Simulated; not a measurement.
# CHGaP (quartet): one geometry, many settings, part 2 of 2

Gaussian basis; the settings change from run to run. Earlier steps stand in the parts before.

## 9. BCCD(T) on ROHF/cc-pVDZ

in.yaml reads:

```yaml
crystal:
  periodic: [false, false, false]
  atoms:
    - {symbol: C, position_ang: [-0.128658, 1.202292, 0.703925]}
    - {symbol: P, position_ang: [0.017018, -0.364809, 1.527579]}
    - {symbol: Ga, position_ang: [0.007389, -0.075306, -0.810008]}
    - {symbol: H, position_ang: [0.499012, 2.093070, 0.701104]}
basis:
  gaussian: {orbitals: cc-pVDZ}
magnetization: {spin_polarized: false, initial_magnetization: 3}
hamiltonian: {pseudopotentials: {relativity: scalar}}
correlation: {method: bccd_t, electrons: outside_noble_gas}
scf: {lower_state_search: light}
```

Started as:

```sh
> dft run in.yaml --threads 1 --pin off --events-out ev --progress --plain --max-ram 2393MiB
```

Output:

```text
Functional definition: HF
  name "HF"
  cite "Fock, Z. Phys. 61, 126 (1930) doi:10.1007/BF01340294"
  parent pbe
  exchange = exact_x
  correlation = 0
693 factors; integrals over basis functions are off by at most 8.2e-4 eV
mean field evaluation 1: about -63075.5204 eV, gradient 1.9e1 eV
mean field evaluation 2: about -63075.5276 eV, gradient 1.9e1 eV
mean field evaluation 4: about -63077.1944 eV, gradient 3.0e0 eV
mean field evaluation 8: about -63077.2635 eV, gradient 2.8e-1 eV
mean field evaluation 16: about -63077.1870 eV, gradient 3.0e0 eV
mean field evaluation 32: about -63077.2761 eV, gradient 1.3e-3 eV
mean field evaluation 64: about -63075.5131 eV, gradient 9.2e0 eV
mean field evaluation 96: about -63076.7890 eV, gradient 2.3e-1 eV
mean field evaluation 128: about -63076.1445 eV, gradient 1.2e0 eV
mean field evaluation 160: about -63074.6603 eV, gradient 6.0e0 eV
mean field evaluation 192: about -63069.8941 eV, gradient 1.6e1 eV
mean field evaluation 224: about -63076.8088 eV, gradient 3.9e-1 eV
mean field evaluation 256: about -63074.5542 eV, gradient 1.4e0 eV
mean field evaluation 288: about -63076.0946 eV, gradient 4.3e-2 eV
mean field -63077.27614557 eV, -2318.0471430365 hartree, gradient 6.7e-6 eV, S^2 3.750000; 13 other end points of the search recorded, 0 dependent functions left out
mean field evaluation 320: about -63077.7734 eV, gradient 1.6e-1 eV
determinant -63077.27614557 eV, -2318.0471430365 hartree, with singles and doubles -63085.62892762 eV, -2318.3541021150 hartree
determinant -63076.79464050 eV, -2318.0294480515 hartree, with singles and doubles -63084.60523004 eV, -2318.3164819229 hartree
determinant -63076.10107650 eV, -2318.0039600446 hartree, with singles and doubles -63083.94674904 eV, -2318.2922831925 hartree
20 core orbitals not correlated: weight in the atoms' cores, before any rotation towards them, 0.990 or more for the frozen orbitals, at most 0.010 for the correlated occupied ones
reference -63077.27614557 eV, -2318.0471430365 hartree; 8, 5 occupied and 36, 39 virtual orbitals, 693 factors
second order -7.49494322 eV of doubles, -0.22178122 eV of singles
cycle   1  -8.34476887 eV  change    8.0e-3 eV  update   1.4e-2
cycle   2  -8.35437241 eV  change   -9.6e-3 eV  update   6.1e-3
cycle   3  -8.35081591 eV  change    3.6e-3 eV  update   4.6e-3
cycle   4  -8.34745400 eV  change    3.4e-3 eV  update   3.2e-3
cycle   5  -8.34870994 eV  change   -1.3e-3 eV  update   2.1e-3
cycle   6  -8.34916222 eV  change   -4.5e-4 eV  update   1.1e-3
cycle   7  -8.34866090 eV  change    5.0e-4 eV  update   6.0e-4
cycle   8  -8.34881077 eV  change   -1.5e-4 eV  update   3.7e-4
cycle   9  -8.34868059 eV  change    1.3e-4 eV  update   2.3e-4
cycle  10  -8.34862309 eV  change    5.8e-5 eV  update   1.4e-4
cycle  11  -8.34866086 eV  change   -3.8e-5 eV  update   9.7e-5
cycle  12  -8.34862587 eV  change    3.5e-5 eV  update   5.5e-5
cycle  13  -8.34863758 eV  change   -1.2e-5 eV  update   2.7e-5
cycle  14  -8.34863707 eV  change    5.1e-7 eV  update   1.3e-5
perturbative correction -0.42980385 eV, -0.0157950002 hartree
Total energy: -63086.05458650 eV, -2318.3697447901 hartree
Relativity: scalar
```

It took 24 s on 1 thread of Intel Xeon Platinum 8259CL at 2.50GHz, shared host.

From the report: correlation -8.7784 eV; largest double amplitude 0.05.

## 10. CASSCF(5,5)/STO-3G

Edit in.yaml of step 9 so:

```diff
@@ -8,6 +8,4 @@
 basis:
-  gaussian: {orbitals: cc-pVDZ}
+  gaussian: {orbitals: STO-3G}
 magnetization: {spin_polarized: false, initial_magnetization: 3}
-hamiltonian: {pseudopotentials: {relativity: scalar}}
-correlation: {method: bccd_t, electrons: outside_noble_gas}
-scf: {lower_state_search: light}
+correlation: {active_space: {window: {electrons: 5, orbitals: 5}, states: [{multiplicity: 4, weights: [1, 1]}]}}
```

Same command.

Output:

```text
Functional definition: HF
  name "HF"
  cite "Fock, Z. Phys. 61, 126 (1930) doi:10.1007/BF01340294"
  parent pbe
  exchange = exact_x
  correlation = 0
509 factors; integrals over basis functions are off by at most 3.7e-8 eV
mean field evaluation 1: about -61919.8089 eV, gradient 2.4e1 eV
mean field evaluation 2: about -61919.8589 eV, gradient 2.4e1 eV
mean field evaluation 4: about -61922.3471 eV, gradient 2.0e1 eV
mean field evaluation 8: about -61925.0194 eV, gradient 1.5e1 eV
mean field evaluation 16: about -61926.4564 eV, gradient 2.8e-2 eV
mean field evaluation 32: about -61926.4104 eV, gradient 5.7e-1 eV
mean field evaluation 64: about -61926.8488 eV, gradient 5.1e-2 eV
mean field evaluation 96: about -61924.7338 eV, gradient 2.2e0 eV
mean field evaluation 128: about -61926.1072 eV, gradient 2.2e0 eV
mean field evaluation 160: about -61926.8453 eV, gradient 8.9e-2 eV
mean field evaluation 192: about -61926.3312 eV, gradient 9.2e-1 eV
mean field evaluation 224: about -61926.7841 eV, gradient 4.4e-2 eV
mean field -61926.84585487 eV, -2275.7696096426 hartree, gradient 2.7e-6 eV, S^2 3.750000; 23 other end points of the search recorded, 0 dependent functions left out
reference -61926.84585487 eV, -2275.7696096426 hartree; 28, 25 occupied and 5, 8 virtual orbitals, 509 factors
state -61927.79964603 eV, -2275.8046608215 hartree
state -61927.12966418 eV, -2275.7800394425 hartree
Total energy: -61927.46465511 eV, -2275.7923501320 hartree
```

It took 12 s on 1 thread of Intel Xeon Platinum 8259CL at 2.50GHz, shared host.

From the report: 25 determinants; active occupations (of the averaged states) 1.71, 1.00, 1.00, 0.66, 0.64.

## 11. The runs in one table

Where basis and cores are those of an earlier UCCSDT(Q)/cc-pVDZ run (-62656.7325 eV), and the records show the same count of frozen orbitals and kind of state, the miss against it is given; a blank cell means that this couldn't be shown.

| level | correlated | functions | energy (eV) | from UCCSDT(Q) (meV) | time |
| --- | --- | --- | --- | --- | --- |
| CCSD on ROHF/cc-pVDZ | outside noble gas | 64 | -62656.2181 | 514.4 | 24 s |
| CCSD(T) on ROHF/cc-pVDZ | outside noble gas | 64 | -62656.6484 | 84.1 | 27 s |
| MP2 on UHF/cc-pVDZ | outside noble gas | 64 | -62655.3230 | 1409.5 | 8 s |
| MP2 on ROHF/6-31G | outside noble gas | 53 | -62642.5959 |  | 2.9 s |
| HF (ROHF)/cc-pVDZ |  | 64 | -62647.8742 | 8858.3 | 6 s |
| CCSD(T) on ROHF/cc-pVDZ | valence | 64 | -62657.2218 |  | 46 s |
| MP2 on UHF/cc-pVDZ | valence | 64 | -62655.8457 |  | 5.5 s |
| BCCD(T) on ROHF/cc-pVDZ (relativity set) | outside noble gas | 64 | -63086.0546 |  | 24 s |
| CASSCF(5,5)/STO-3G (mean of several states) |  | 33 | -61927.4647 |  | 12 s |

## 12. Results

The summary covers parts 1 to 2.

| quantity | value |
| --- | --- |
| runs | 9 |
| quickest | MP2 on ROHF/6-31G, 2.9 s |
| slowest | CCSD(T) on ROHF/cc-pVDZ, 46 s |

What this shows: Total energies in different bases, with other cores or another treatment of relativity can't be set against each other. «valence» and «outside noble gas» are the program's key words; the logs give how many orbitals each freezes, and for Ga to Kr the 3d shell needn't follow the word's plain sense. CCSD(T) on ROHF/cc-pVDZ took 16 times as long as MP2 on ROHF/6-31G; the jobs differ in more than the method. Among the correlated runs with a miss given, it spans +84 to +1410 meV. Hartree-Fock, CASSCF and CASCI lack dynamic correlation by design.
